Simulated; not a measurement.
**Be3N2: a sublattice displacement scan**

The task, for Be3N2: map the energy as every N atom is pushed off its site.

Computed with an electronic-structure code (DFT LDA, scalar-relativistic, plane waves, PAW, unless a step's input says otherwise).

## 1. The system as given

Symmetry: R3m, No. 160, trigonal system. The conventional cell has a = 2.840 Å, b = 2.840 Å, c = 14.599 Å, α = 90.00°, β = 90.00°, γ = 120.00°. Around Be (site symmetry 3m) lie 4 N at 1.65 to 2.20 Å. Be (site symmetry 3m) has 4 N at 1.66 to 1.84 Å as nearest neighbours. Around Be (site symmetry 3m) lie 4 N at 1.68 to 1.78 Å. N (site symmetry 3m) is surrounded by 5 Be at 1.65 to 1.68 Å. Around N (site symmetry 3m) lie 7 Be at 1.78 to 2.20 Å.

As a file:

```
Be N
1.0
     1.41981    0.81972    4.86622
    -1.41981    0.81972    4.86622
     0.00000   -1.63945    4.86622
Be N
3 2
Direct
  0.85900 0.85900 0.85900
  0.31769 0.31769 0.31769
  0.08881 0.08881 0.08881
  0.20416 0.20416 0.20416
  0.70843 0.70843 0.70843
```

It goes back to an entry of the Materials Project, which need not be the stable form.

The cell is taken as given, not relaxed at this level.

## 2. Zero of the scan

The input, input.yaml:

```yaml
crystal:
  lattice:
    - [1.4198050555, 0.819724831, 4.8662156628]
    - [-1.4198050555, 0.819724831, 4.8662156628]
    - [0.0, -1.639449662, 4.8662156628]
  atoms:
    - { symbol: Be, position: [0.85900108, 0.85900108, 0.85900108] }
    - { symbol: Be, position: [0.31769456, 0.31769456, 0.31769456] }
    - { symbol: Be, position: [0.08880677, 0.08880677, 0.08880677] }
    - { symbol: "N", position: [0.20416268, 0.20416268, 0.20416268] }
    - { symbol: "N", position: [0.70843491, 0.70843491, 0.70843491] }
basis:
  ecutwfc: 420
kpoints:
  mp_grid: { grid: [9, 9, 9] }
hamiltonian:
  xc: lda
scf:
  occupations: { method: gaussian, width: 0.05 }
output:
  forces: true
  stress: true
  eigenvalues: true
```

On the command line:

```console
> dft run input.yaml --threads 1 --pin off --max-ram 1228MiB --backend cpu --events-out ev --progress --plain --runs-dir out
```

Log, cut to the lines that bear on the results:

```text
Warning: RAYON_NUM_THREADS=1 ignored (pool sized by the plan → 1); use --threads N
[...]
Pseudopotentials: kind: paw
Pseudopotential: Be, paw, valence charge 2, recommended cutoff 420 eV (normal), Be.paw
Pseudopotential: N, paw, valence charge 5, recommended cutoff 420 eV (normal), N.paw
Functional definition: SPW92
[...]
Crystal: 5 atoms, lattice volume = 33.981 Å³
Basis set: ecut = 420 eV, 671 PW (Γ), FFT grids on a1−a3, a2−a3, a3
Bands: 13, of which v1, the nominal top of the filled ones, is band 8 counted from 1 (7 counted from 0)
Symmetry: 6 space group operations
Space group: R3m (ITA 160), of the structure as read, at distance tolerance 3.2e-5 Å
k-points: 85 of 729 (time reversal used)
[...]
SCF iter   1: F=—  HF=-1018.282507 eV  |F-HF|=—  |Δ(HF+E_count)|=         —  Δρ=7.14e-3  dr2=1.69e-2  ethr=1.77e-3  ⟨swp⟩=5.7  Hψ=6840  notcnv=0
[...]
SCF iter   6: F=-1018.276090 eV  HF=-1018.276090 eV  |F-HF|=3.23e-9  |Δ(HF+E_count)|=   4.46e-8  Δρ=6.53e-6  dr2=6.83e-9  ethr=6.25e-10  ⟨swp⟩=4.8  Hψ=4211  notcnv=0
[...]
SCF converged after 6 iterations
Free energy (F): -1018.276090 eV
[...]
E sigma→0 (E₀):  -1018.276090 eV
Fermi energy:    9.167458 eV
[...]
--- Forces (eV/Å), atoms counted from 1 ---
  atom   1  Be     0.00000000    -0.00000000     0.01320733
  atom   2  Be    -0.00000000     0.00000000    -0.04619801
  atom   3  Be     0.00000000     0.00000000     0.04413954
  atom   4  N      0.00000000    -0.00000000    -0.04573845
  atom   5  N      0.00000000     0.00000000     0.03460861
[...]
--- Stress (GPa, compression-positive) ---
       -7.494189       0.000000       0.000000
        0.000000      -7.494189      -0.000000
       -0.000000      -0.000000      -7.539429
  P = ⅓ Tr σ = -7.5093 GPa (-75.093 kbar)
--- Band table (eV; the first three rows and the last of 85) ---
  k-point 0: bands = ["-8.5366", "-6.3162", "0.1280", "6.5176", "6.5176", "7.2690", "7.7217", "7.7217", "13.8268", "15.4928", "15.8828", "15.8828"]
[...]
```

Run time: 6.5 s. Hardware: 1 thread of an Arm CPU, shared host; peak memory 0.33 GiB.

The reference gives a free energy of -1018.2761 eV, pressure -7.51 GPa, largest force 0.046 eV/Å and gap on the mesh 2.89 eV.

## 3. Setting up a sublattice displacement scan

Every N atom is moved by x along the Cartesian unit vector (0.000, 0.000, 1.000); the cell and all other atoms stay fixed. Forces below are components along that vector, summed over the moved atoms.

## 4. Point x = -0.200 Å

input.yaml, as its differences from that of step 2:

```diff
@@ -9,4 +9,4 @@
     - { symbol: Be, position: [0.08880677, 0.08880677, 0.08880677] }
-    - { symbol: "N", position: [0.20416268, 0.20416268, 0.20416268] }
-    - { symbol: "N", position: [0.70843491, 0.70843491, 0.70843491] }
+    - { symbol: "N", position: [0.1904627803, 0.1904627803, 0.1904627803] }
+    - { symbol: "N", position: [0.6947350103, 0.6947350103, 0.6947350103] }
 basis:
```

On the command line:

```console
> dft run input.yaml --threads 1 --pin off --max-ram 1228MiB --backend cpu --events-out ev --progress --plain --runs-dir out
```

Log, cut to the lines that bear on the results:

```text
Warning: RAYON_NUM_THREADS=1 ignored (pool sized by the plan → 1); use --threads N
[...]
[... 4 set-up lines as earlier in the session ...]
[...]
Crystal: 5 atoms, lattice volume = 33.981 Å³
Basis set: ecut = 420 eV, 671 PW (Γ), FFT grids on a1−a3, a2−a3, a3
Bands: 13, of which v1, the nominal top of the filled ones, is band 8 counted from 1 (7 counted from 0)
[... 2 set-up lines as earlier in the session ...]
k-points: 85 of 729 (time reversal used)
[...]
SCF iter   1: F=—  HF=-1017.841154 eV  |F-HF|=—  |Δ(HF+E_count)|=         —  Δρ=7.59e-3  dr2=1.90e-2  ethr=1.77e-3  ⟨swp⟩=5.7  Hψ=6861  notcnv=0
[...]
SCF iter   6: F=-1017.833496 eV  HF=-1017.833496 eV  |F-HF|=3.61e-9  |Δ(HF+E_count)|=   5.20e-8  Δρ=7.14e-6  dr2=8.96e-9  ethr=6.25e-10  ⟨swp⟩=4.7  Hψ=3967  notcnv=0
[...]
SCF converged after 6 iterations
Free energy (F): -1017.833496 eV
[...]
E sigma→0 (E₀):  -1017.833496 eV
Fermi energy:    9.013725 eV
[...]
--- Forces (eV/Å), atoms counted from 1 ---
  atom   1  Be    -0.00000000    -0.00000000    -0.44622297
  atom   2  Be     0.00000000    -0.00000000    -0.98493586
  atom   3  Be    -0.00000000    -0.00000000    -3.32092531
  atom   4  N      0.00000000     0.00000000     3.90222102
  atom   5  N      0.00000000     0.00000000     0.84988478
[...]
--- Stress (GPa, compression-positive) ---
       -8.792958       0.000000       0.000000
        0.000000      -8.792958       0.000000
        0.000000       0.000000      12.178479
  P = ⅓ Tr σ = -1.8025 GPa (-18.025 kbar)
--- Band table (eV; the first three rows and the last of 85) ---
  k-point 0: bands = ["-8.4706", "-6.4377", "0.2090", "6.5332", "6.5332", "7.2318", "7.5212", "7.5212", "13.7014", "15.6553", "16.0251", "16.0251"]
[...]
```

Run time: 6.6 s. Hardware: 1 thread of an Arm CPU, shared host; peak memory 0.33 GiB.

## 5. x = 0.150 Å

input.yaml, as its differences from that of step 4:

```diff
@@ -9,4 +9,4 @@
     - { symbol: Be, position: [0.08880677, 0.08880677, 0.08880677] }
-    - { symbol: "N", position: [0.1904627803, 0.1904627803, 0.1904627803] }
-    - { symbol: "N", position: [0.6947350103, 0.6947350103, 0.6947350103] }
+    - { symbol: "N", position: [0.2144376048, 0.2144376048, 0.2144376048] }
+    - { symbol: "N", position: [0.7187098348, 0.7187098348, 0.7187098348] }
 basis:
```

On the command line:

```console
> dft run input.yaml --threads 1 --pin off --max-ram 1228MiB --backend cpu --events-out ev --progress --plain --runs-dir out
```

Log, cut to the lines that bear on the results:

```text
Warning: RAYON_NUM_THREADS=1 ignored (pool sized by the plan → 1); use --threads N
[...]
[... 4 set-up lines as earlier in the session ...]
[...]
Crystal: 5 atoms, lattice volume = 33.981 Å³
Basis set: ecut = 420 eV, 671 PW (Γ), FFT grids on a1−a3, a2−a3, a3
Bands: 13, of which v1, the nominal top of the filled ones, is band 8 counted from 1 (7 counted from 0)
[... 2 set-up lines as earlier in the session ...]
k-points: 85 of 729 (time reversal used)
[...]
SCF iter   1: F=—  HF=-1018.031715 eV  |F-HF|=—  |Δ(HF+E_count)|=         —  Δρ=6.97e-3  dr2=1.55e-2  ethr=1.77e-3  ⟨swp⟩=5.7  Hψ=6872  notcnv=0
[...]
SCF iter   6: F=-1018.025319 eV  HF=-1018.025319 eV  |F-HF|=4.29e-9  |Δ(HF+E_count)|=   6.73e-8  Δρ=6.40e-6  dr2=7.03e-9  ethr=6.25e-10  ⟨swp⟩=4.7  Hψ=4040  notcnv=0
[...]
SCF converged after 6 iterations
Free energy (F): -1018.025319 eV
[...]
E sigma→0 (E₀):  -1018.025319 eV
Fermi energy:    9.272381 eV
[...]
--- Forces (eV/Å), atoms counted from 1 ---
  atom   1  Be     0.00000000    -0.00000000     0.48226456
  atom   2  Be     0.00000000     0.00000000     1.95624356
  atom   3  Be     0.00000000     0.00000000     1.07088206
  atom   4  N      0.00000000    -0.00000000    -3.00939155
  atom   5  N      0.00000000     0.00000000    -0.49997243
[...]
--- Stress (GPa, compression-positive) ---
       -5.535331       0.000000       0.000000
        0.000000      -5.535331      -0.000000
       -0.000000      -0.000000      -3.429495
  P = ⅓ Tr σ = -4.8334 GPa (-48.334 kbar)
--- Band table (eV; the first three rows and the last of 85) ---
  k-point 0: bands = ["-8.6013", "-6.2841", "0.0997", "6.3726", "6.3726", "7.0466", "7.8941", "7.8941", "13.6731", "15.7680", "15.8924", "15.8924"]
[...]
```

Run time: 6.5 s. Hardware: 1 thread of an Arm CPU, shared host; peak memory 0.33 GiB.

## 6. x = -0.100 Å

input.yaml, as its differences from that of step 5:

```diff
@@ -9,4 +9,4 @@
     - { symbol: Be, position: [0.08880677, 0.08880677, 0.08880677] }
-    - { symbol: "N", position: [0.2144376048, 0.2144376048, 0.2144376048] }
-    - { symbol: "N", position: [0.7187098348, 0.7187098348, 0.7187098348] }
+    - { symbol: "N", position: [0.1973127301, 0.1973127301, 0.1973127301] }
+    - { symbol: "N", position: [0.7015849601, 0.7015849601, 0.7015849601] }
 basis:
```

On the command line:

```console
> dft run input.yaml --threads 1 --pin off --max-ram 1228MiB --backend cpu --events-out ev --progress --plain --runs-dir out
```

Log, cut to the lines that bear on the results:

```text
[...]
SCF converged after 6 iterations
Free energy (F): -1018.171599 eV
[...]
E sigma→0 (E₀):  -1018.171599 eV
Fermi energy:    9.090166 eV
[...]
--- Forces (eV/Å), atoms counted from 1 ---
  atom   1  Be     0.00000000    -0.00000000    -0.23136414
  atom   2  Be     0.00000000    -0.00000000    -0.66429504
  atom   3  Be     0.00000000    -0.00000000    -1.23932368
  atom   4  N      0.00000000     0.00000000     1.69275727
  atom   5  N      0.00000000     0.00000000     0.44224639
[...]
--- Stress (GPa, compression-positive) ---
       -8.341243       0.000000      -0.000000
        0.000000      -8.341243      -0.000000
        0.000000      -0.000000      -1.206866
  P = ⅓ Tr σ = -5.9631 GPa (-59.631 kbar)
--- Band table (eV; the first three rows and the last of 85) ---
  k-point 0: bands = ["-8.4994", "-6.3694", "0.1598", "6.5500", "6.5500", "7.2989", "7.6150", "7.6150", "13.8076", "15.5052", "15.9357", "15.9357"]
[...]
```

Wall time 6.6 s (1 thread of an Arm CPU, shared host); peak memory 0.33 GiB.

## 7. x = 0.050 Å

input.yaml, as its differences from that of step 6:

```diff
@@ -9,4 +9,4 @@
     - { symbol: Be, position: [0.08880677, 0.08880677, 0.08880677] }
-    - { symbol: "N", position: [0.1973127301, 0.1973127301, 0.1973127301] }
-    - { symbol: "N", position: [0.7015849601, 0.7015849601, 0.7015849601] }
+    - { symbol: "N", position: [0.2075876549, 0.2075876549, 0.2075876549] }
+    - { symbol: "N", position: [0.7118598849, 0.7118598849, 0.7118598849] }
 basis:
```

On the command line:

```console
> dft run input.yaml --threads 1 --pin off --max-ram 1228MiB --backend cpu --events-out ev --progress --plain --runs-dir out
```

Log, cut to the lines that bear on the results:

```text
Warning: RAYON_NUM_THREADS=1 ignored (pool sized by the plan → 1); use --threads N
[...]
[... 4 set-up lines as earlier in the session ...]
[...]
Crystal: 5 atoms, lattice volume = 33.981 Å³
Basis set: ecut = 420 eV, 671 PW (Γ), FFT grids on a1−a3, a2−a3, a3
Bands: 13, of which v1, the nominal top of the filled ones, is band 8 counted from 1 (7 counted from 0)
[... 2 set-up lines as earlier in the session ...]
k-points: 85 of 729 (time reversal used)
[...]
SCF iter   1: F=—  HF=-1018.255484 eV  |F-HF|=—  |Δ(HF+E_count)|=         —  Δρ=7.04e-3  dr2=1.62e-2  ethr=1.77e-3  ⟨swp⟩=5.7  Hψ=6826  notcnv=0
[...]
SCF iter   6: F=-1018.249206 eV  HF=-1018.249206 eV  |F-HF|=3.50e-9  |Δ(HF+E_count)|=   5.05e-8  Δρ=6.40e-6  dr2=6.67e-9  ethr=6.25e-10  ⟨swp⟩=4.8  Hψ=4206  notcnv=0
[...]
SCF converged after 6 iterations
Free energy (F): -1018.249206 eV
[...]
E sigma→0 (E₀):  -1018.249206 eV
Fermi energy:    9.205395 eV
[...]
--- Forces (eV/Å), atoms counted from 1 ---
  atom   1  Be     0.00000000    -0.00000000     0.15222986
  atom   2  Be     0.00000000     0.00000000     0.43762012
  atom   3  Be     0.00000000     0.00000000     0.48199950
  atom   4  N      0.00000000    -0.00000000    -0.91570229
  atom   5  N      0.00000000     0.00000000    -0.15612926
[...]
--- Stress (GPa, compression-positive) ---
       -6.922283       0.000000      -0.000000
        0.000000      -6.922283      -0.000000
       -0.000000      -0.000000      -8.091105
  P = ⅓ Tr σ = -7.3119 GPa (-73.119 kbar)
--- Band table (eV; the first three rows and the last of 85) ---
  k-point 0: bands = ["-8.5574", "-6.2984", "0.1167", "6.4812", "6.4812", "7.2170", "7.7797", "7.7797", "13.8001", "15.5447", "15.8732", "15.8732"]
[...]
```

Wall time 6.5 s (1 thread of an Arm CPU, shared host); peak memory 0.33 GiB.

(Part 1 of 2 ends here.)
